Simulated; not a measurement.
# NbCr3: a relaxation, part 2 of 2

Aim: relax the cell and atoms of NbCr3.

DFT PBEsol, scalar-relativistic, plane waves, PAW. The steps go on from the part before.

## 4. The relaxation

Contents of input.yaml:

```yaml
crystal:
  lattice:
    - [0.0, 2.9408022253, 2.9408022253]
    - [2.9408022253, 0.0, 2.9408022253]
    - [2.9408022253, 2.9408022253, 0.0]
  atoms:
    - { symbol: Nb, position: [0.0, 0.0, 0.0] }
    - { symbol: Cr, position: [0.75, 0.75, 0.75] }
    - { symbol: Cr, position: [0.25, 0.25, 0.25] }
    - { symbol: Cr, position: [0.5, 0.5, 0.5] }
basis:
  ecutwfc: 420
kpoints:
  mp_grid: { grid: [12, 12, 12] }
hamiltonian:
  xc: pbesol
scf:
  occupations: { method: gaussian, width: 0.1 }
output:
  forces: true
  stress: true
  eigenvalues: true
relax:
  adjacent_minimum: "off"
  f_tol: 0.005
  max_steps: 80
  cell: { stress_tol: 0.05 }
```

Output (excerpt; [...] marks lines left out):

```text
Warning: RAYON_NUM_THREADS=1 ignored (pool sized by the plan → 1); use --threads N
[...]
Pseudopotentials: kind: paw
Pseudopotential: Nb, paw, valence charge 13, recommended cutoff 420 eV (normal), Nb.paw
Pseudopotential: Cr, paw, valence charge 14, recommended cutoff 420 eV (normal), Cr.paw
Functional definition: PBEsol
[...]
Crystal: 4 atoms, lattice volume = 50.866 Å³
Basis set: ecut = 420 eV, 965 PW (Γ), exchange–correlation on 60×60×60 points (8 copies of the dense FFT grid, shifted against one another)
Bands: 33, of which v1, the nominal top of the filled ones, is band 28 counted from 1 (27 counted from 0)
Symmetry: 48 space group operations
Space group: Fm-3m (ITA 225), of the structure as read, at distance tolerance 3.7e-5 Å
k-points: 72 of 1728
[...]
SCF iter   1: F=—  HF=-14542.735328 eV  |F-HF|=—  |Δ(HF+E_count)|=         —  Δρ=1.65e-2  dr2=1.24e-1  ethr=1.77e-3  ⟨swp⟩=3.9  Hψ=7517  notcnv=0
[...]
        0.021110       0.000000       0.000000
        0.000000       0.021110      -0.000000
        0.000000      -0.000000       0.021110
  P = ⅓ Tr σ = 0.0211 GPa (0.211 kbar)
--- Band table (eV; the first three rows and the last of 72) ---
[...]
--- Relaxed structure (2 steps of the walk, 2 accepted, 1 SCFs on fresh bases) ---
  F+E_penalty+E_count = -14542.71969578 eV   max|allowed force component| = 1.342e-16 eV/Å   (the final SCF, on the basis selected at the relaxed cell)
  cell:  # Å, volume = 50.8353 Å³
    - [-1.433073384251885e-35, 2.940211472199752, 2.940211472199752]
    - [2.940211472199752, 1.2738430082238976e-35, 2.940211472199752]
    - [2.940211472199752, 2.940211472199752, -7.96151880139936e-36]
  atoms:
    - { symbol: Nb, position: [1.09576285658769e-35, -1.1298722062090967e-35, -1.223672917667965e-35] }
    - { symbol: Cr, position: [0.7499999999999999, 0.7499999999999999, 0.7499999999999999] }
    - { symbol: Cr, position: [0.24999999999999997, 0.24999999999999997, 0.24999999999999997] }
    - { symbol: Cr, position: [0.49999999999999994, 0.49999999999999994, 0.49999999999999994] }
```

It took 24 s on 1 thread of an Arm CPU, shared host; peak memory 0.41 GiB.

Step by step:

| step | E - E(step 1) (eV/cell) | largest force component (eV/Å) | pressure (GPa) | volume (Å³) |
| --- | --- | --- | --- | --- |
| 1 | 0.0000 | 0.0000 | -0.12 | 50.87 |
| 2 | 0.0000 | 0.0000 | 0.02 | 50.84 |
| 3 | 0.0000 | 0.0000 | 0.02 | 50.84 |

Step 1 is the start. Step 3 repeats the geometry before it on a plane-wave basis chosen anew for that cell, so its energy need not be comparable with the rows above.

Lengths and angles in the start's conventional setting:

|  | before | after | change |
| --- | --- | --- | --- |
| a (Å) | 5.882 | 5.880 | 0.0 % |
| b (Å) | 5.882 | 5.880 | 0.0 % |
| c (Å) | 5.882 | 5.880 | 0.0 % |
| volume (Å³/atom) | 12.72 | 12.71 | -0.1 % |
| shortest distance (Å) | 2.547 | 2.546 | 0.0 % |
| space group (0.01 Å) | Fm-3m | Fm-3m | same |

The run keeps the 48 symmetry operations of the start, so it could not have lowered the symmetry.

## 5. Results

The summary covers parts 1 to 2. Changes of volume or cell count from the first structure of part 1.

```
                                                               quantity                                                                      value
                                            relaxed cell (conventional)  a = 5.880 Å, b = 5.880 Å, c = 5.880 Å, α = 90.00°, β = 90.00°, γ = 90.00°
                                                   space group (0.01 Å)                                                            Fm-3m (No. 225)
                                                                 volume                                                              12.71 Å³/atom
formation energy (elements from runs with the same settings, not shown)                                                              +0.08 eV/atom
                                                        gap on the mesh                                                               none (metal)
```

What this shows: The relaxed volume is 4.2 % smaller than at the start. A spin-polarised run here lost its starting moments, which speaks against magnetism, though one start doesn't rule it out.
